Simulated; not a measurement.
# C3H4BrNO: single points with varied inputs, part 2 of 2

Gaussian basis; the settings change from run to run.

## Step 8: B97M-V/aug-cc-pVDZ

Set apart from the defaults: finite nuclei.

in.yaml

```yaml
crystal:
  periodic: [false, false, false]
  atoms:
    - {symbol: C, position_ang: [0.693455, -0.845199, 0.933624]}
    - {symbol: C, position_ang: [-0.219980, -0.727947, -0.246035]}
    - {symbol: O, position_ang: [-0.710045, -1.662383, -0.814505]}
    - {symbol: C, position_ang: [-0.506719, 0.697880, -0.705831]}
    - {symbol: N, position_ang: [0.002966, 1.673117, -0.115507]}
    - {symbol: Br, position_ang: [-1.676943, 0.815299, -2.213630]}
    - {symbol: H, position_ang: [0.828065, -1.897547, 1.173829]}
    - {symbol: H, position_ang: [0.275979, -0.305347, 1.785931]}
    - {symbol: H, position_ang: [1.653330, -0.374071, 0.712773]}
    - {symbol: H, position_ang: [-0.257107, 2.574998, -0.507749]}
basis:
  gaussian: {orbitals: aug-cc-pVDZ, nuclear_model: gaussian}
hamiltonian: {xc: {name: B97M-V}}
output: {forces: true}
```

Launch:

```
$ dft run in.yaml --threads 4 --pin off --events-out ev --progress --plain --max-ram 10444MiB
```

The program printed:

```text
Functional definition: B97M-V
  name "B97M-V"
  cite "Mardirossian & Head-Gordon, J. Chem. Phys. 142, 074111 (2015) doi:10.1063/1.4907719"
  cite "Becke, J. Chem. Phys. 107, 8554 (1997) doi:10.1063/1.475007"
  cite "Vydrov & Van Voorhis, J. Chem. Phys. 133, 244103 (2010) doi:10.1063/1.3521275"
  # Of w^i u^j: cxij and so on, Table III.
  parameter cx00 = 1.000
  parameter cx01 = 1.308
  parameter cx02 = 1.901
  parameter cx10 = 0.416
  parameter cx11 = 3.070
  parameter css00 = 1.000
  parameter css02 = -1.855
  parameter css10 = -5.668
  parameter css32 = -20.497
  parameter css42 = -20.364
  parameter cos00 = 1.000
  parameter cos01 = 1.573
  parameter cos03 = -6.298
  parameter cos10 = 2.535
  parameter cos32 = -6.427
  parameter b = 6.0
  parameter c = 0.01
  gx(w, u) = cx00 + cx01*u + cx02*u^2 + (cx10 + cx11*u)*w
  gss(w, u) = css00 + css02*u^2 + css10*w + (css32*w^3 + css42*w^4)*u^2
  gos(w, u) = cos00 + cos01*u + cos03*u^3 + cos10*w + cos32*w^3*u^2
  exchange = spin_sum(e_x_unif_s*gx(b97_w, b97_u_x))
  correlation = spin_sum(e_c_pw_mod_same_spin*gss(b97_w, b97_u_same))
      + integral(e_c_pw_mod_opposite_spin*gos(b97_w_opposite, b97_u_opposite)) + vv10(b, c)
1786 factors; their error is unknown
mean field evaluation 1: about -76724.9994 eV, gradient 9.1e1 eV
mean field evaluation 2: about -76589.8270 eV, gradient 2.0e2 eV
mean field evaluation 4: about -76742.9714 eV, gradient 3.6e1 eV
mean field evaluation 8: about -76745.7022 eV, gradient 3.8e-1 eV
mean field evaluation 16: about -76745.6352 eV, gradient 2.9e-4 eV
mean field -76745.63515320 eV, -2820.3500718202 hartree, gradient 2.2e-5 eV, S^2 0.000000; 0 other end points of the search recorded, 0 dependent functions left out
the calculation of the forces begins
reference -76745.63526017 eV, -2820.3500757514 hartree; 36, 36 occupied and 151, 151 virtual orbitals, 1786 factors
Total energy: -76745.63526017 eV, -2820.3500757514 hartree
Atom 0 at     0.693455    -0.845199     0.933624 Å, force    -0.033266    -0.023483    -0.040667 eV/Å
Atom 1 at    -0.219980    -0.727947    -0.246035 Å, force     0.279821     0.651958     0.318339 eV/Å
Atom 2 at    -0.710045    -1.662383    -0.814505 Å, force    -0.299113    -0.596513    -0.345716 eV/Å
Atom 3 at    -0.506719     0.697880    -0.705831 Å, force    -0.182209    -0.560244    -0.197245 eV/Å
Atom 4 at     0.002966     1.673117    -0.115507 Å, force     0.366561     0.531447     0.433906 eV/Å
Atom 5 at    -1.676943     0.815299    -2.213630 Å, force    -0.144383    -0.001595    -0.185406 eV/Å
Atom 6 at     0.828065    -1.897547     1.173829 Å, force     0.005452    -0.035064     0.009290 eV/Å
Atom 7 at     0.275979    -0.305347     1.785931 Å, force    -0.000897     0.032657     0.035628 eV/Å
Atom 8 at     1.653330    -0.374071     0.712773 Å, force     0.037177     0.031049     0.006043 eV/Å
Atom 9 at    -0.257107     2.574998    -0.507749 Å, force    -0.029143    -0.030212    -0.034171 eV/Å
Dipole moment:     0.239700     0.320261     0.286835 e Å
```

Run time: 15 s. Hardware: 4 threads of Arm Neoverse V1, shared host; peak memory 0.39 GiB.

Largest force 0.778 eV/Å, dipole 2.36 D.

## Step 9: B3LYP/cc-pVTZ

This run has charge -1, multiplicity 2, a point charge of 1.00 e beside it, relativity set to none.

Changes to in.yaml since step 8:

```diff
@@ -14,4 +14,5 @@
 basis:
-  gaussian: {orbitals: aug-cc-pVDZ, nuclear_model: gaussian}
-hamiltonian: {xc: {name: B97M-V}}
-output: {forces: true}
+  gaussian: {orbitals: cc-pVTZ, point_charges: [{charge: 1.00, position_ang: [5.862, 0.936, -0.909]}]}
+total_charge: -1
+magnetization: {spin_polarized: true, initial_magnetization: 1}
+hamiltonian: {xc: {name: B3LYP}, pseudopotentials: {relativity: none}}
```

The command is unchanged.

The program printed:

```text
Functional definition: B3LYP
  name "B3LYP"
  cite "Stephens, Devlin, Chabalowski & Frisch, J. Phys. Chem. 98, 11623 (1994) doi:10.1021/j100096a001"
  cite "Becke, Phys. Rev. A 38, 3098 (1988) doi:10.1103/PhysRevA.38.3098"
  cite "Lee, Yang & Parr, Phys. Rev. B 37, 785 (1988) doi:10.1103/PhysRevB.37.785"
  cite "Vosko, Wilk & Nusair, Can. J. Phys. 58, 1200 (1980) doi:10.1139/p80-159"
  parameter a0 = 0.2
  parameter ax = 0.72
  parameter ac = 0.81
  exchange = (1 - a0 - ax)*slater_x + ax*b88_x + a0*exact_x
  correlation = (1 - ac)*vwn_rpa_c + ac*lyp_c
1478 factors; their error is unknown
mean field evaluation 1: about -76757.6277 eV, gradient 4.6e1 eV
mean field evaluation 2: about -76729.6100 eV, gradient 8.5e1 eV
mean field evaluation 4: about -76765.7346 eV, gradient 5.4e0 eV
mean field evaluation 8: about -76765.8798 eV, gradient 2.4e-1 eV
mean field evaluation 16: about -76766.0466 eV, gradient 3.0e-3 eV
mean field -76766.04664142 eV, -2821.1001801769 hartree, gradient 8.0e-5 eV, S^2 0.755203; 0 other end points of the search recorded, 0 dependent functions left out
reference -76766.04690578 eV, -2821.1001898918 hartree; 37, 36 occupied and 212, 213 virtual orbitals, 1478 factors
Total energy: -76766.04690578 eV, -2821.1001898918 hartree
```

It took 9 s on 4 threads of Arm Neoverse V1, shared host; peak memory 0.98 GiB.

⟨S²⟩ 0.755.

## Step 10: PBE/aug-cc-pVDZ

Set apart from the defaults: charge +1, multiplicity 2, coordinates scaled by 1.12, D3(BJ) with three-body dispersion, the search for lower states set to off.

in.yaml

```yaml
crystal:
  periodic: [false, false, false]
  atoms:
    - {symbol: C, position_ang: [0.776669, -0.946623, 1.045659]}
    - {symbol: C, position_ang: [-0.246377, -0.815300, -0.275560]}
    - {symbol: O, position_ang: [-0.795250, -1.861869, -0.912246]}
    - {symbol: C, position_ang: [-0.567526, 0.781626, -0.790530]}
    - {symbol: N, position_ang: [0.003322, 1.873891, -0.129367]}
    - {symbol: Br, position_ang: [-1.878176, 0.913134, -2.479265]}
    - {symbol: H, position_ang: [0.927433, -2.125253, 1.314689]}
    - {symbol: H, position_ang: [0.309096, -0.341989, 2.000242]}
    - {symbol: H, position_ang: [1.851730, -0.418959, 0.798306]}
    - {symbol: H, position_ang: [-0.287960, 2.883998, -0.568678]}
basis:
  gaussian: {orbitals: aug-cc-pVDZ}
total_charge: 1
magnetization: {spin_polarized: true, initial_magnetization: 1}
hamiltonian: {xc: {name: PBE}, dispersion: d3bjatm}
scf: {lower_state_search: off}
```

Launched as before.

The program printed:

```text
Functional definition: PBE
  name "PBE"
  cite "Perdew, Burke & Ernzerhof, Phys. Rev. Lett. 77, 3865 (1996) doi:10.1103/PhysRevLett.77.3865"
  parent pbe
  parameter kappa = 0.804
  parameter beta = 0.06672455060314922
  exchange = pbe_x(kappa = kappa, mu = beta*pi^2/3)
  correlation = pbe_c(beta = beta)
these checks for a lower state are left out or cut short: stability, starts, cluster_reference, orbital_swaps, neighbouring_geometries, increment
1786 factors; their error is unknown
mean field evaluation 1: about -76637.2711 eV, gradient 1.1e2 eV
mean field evaluation 2: about -74805.1771 eV, gradient 4.0e2 eV
mean field evaluation 4: about -76693.4633 eV, gradient 7.4e1 eV
mean field evaluation 8: about -76728.5270 eV, gradient 8.1e0 eV
mean field evaluation 16: about -76728.8372 eV, gradient 1.8e-1 eV
mean field evaluation 32: about -76728.7617 eV, gradient 7.4e-5 eV
mean field -76728.76169608 eV, -2819.7299837081 hartree, gradient 3.9e-6 eV, S^2 0.755204; 0 other end points of the search recorded, 0 dependent functions left out
reference -76728.76177087 eV, -2819.7299864568 hartree; 36, 35 occupied and 151, 152 virtual orbitals, 1786 factors
Total energy: -76728.98420177 eV, -2819.7381606414 hartree
Checks for a lower state left out: stability, starts, cluster_reference, orbital_swaps, neighbouring_geometries, increment
```

Wall time 3.9 s (4 threads of Arm Neoverse V1, shared host); peak memory 0.31 GiB.

⟨S²⟩ 0.755.

## Step 11: All runs side by side

| level | charge | multiplicity | geometry | functions | energy (eV) | time |
| --- | --- | --- | --- | --- | --- | --- |
| B97M-V/def2-SVP | 0 | 1 | relaxed | 122 | -76732.083 | 8 s |
| wPBEh/cc-pVDZ | 1 | 2 | relaxed | 117 | -76733.295 | 12 s |
| r2SCAN0/def2-SVP | 0 | 1 | relaxed | 122 | -76740.457 | 4 s |
| B2PLYP/def2-TZVPD | 0 | 1 | shaken | 281 | -76745.636 | 3.7 min |
| PBE/def2-SVPD | 0 | 3 | shaken | 176 | -76722.515 | 7.5 s |
| LC-wPBE/aug-cc-pVDZ | 0 | 1 | relaxed | 187 | -76744.977 | 4.8 s |
| B97M-V/aug-cc-pVDZ | 0 | 1 | relaxed | 187 | -76745.635 | 15 s |
| B3LYP/cc-pVTZ | -1 | 2 | relaxed, point charge | 249 | -76766.047 | 9 s |
| PBE/aug-cc-pVDZ | 1 | 2 | scaled | 187 | -76728.984 | 3.9 s |

## Step 12: Summary of results

What follows sums up all 2 parts.

| quantity | value |
| --- | --- |
| runs | 9 |
| quickest | PBE/aug-cc-pVDZ, 3.9 s |
| slowest | B2PLYP/def2-TZVPD, 3.7 min |
| spread of total energies, same state and geometry | 13.6 eV |
| dipole, same state and geometry | 2.27 to 2.41 D |

**Reading.** Run time spans a factor of 56, from PBE/aug-cc-pVDZ to B2PLYP/def2-TZVPD. The jobs differ in tasks and options as well as level. At the PBE0-D4/def2-TZVP geometry and in the same state, runs without warnings or point charges leave forces up to 0.78 eV/Å (B97M-V/aug-cc-pVDZ), against 4.8 eV/Å where the atoms were moved. At that geometry and state the dipole changes by 6 % between the lowest and highest value.
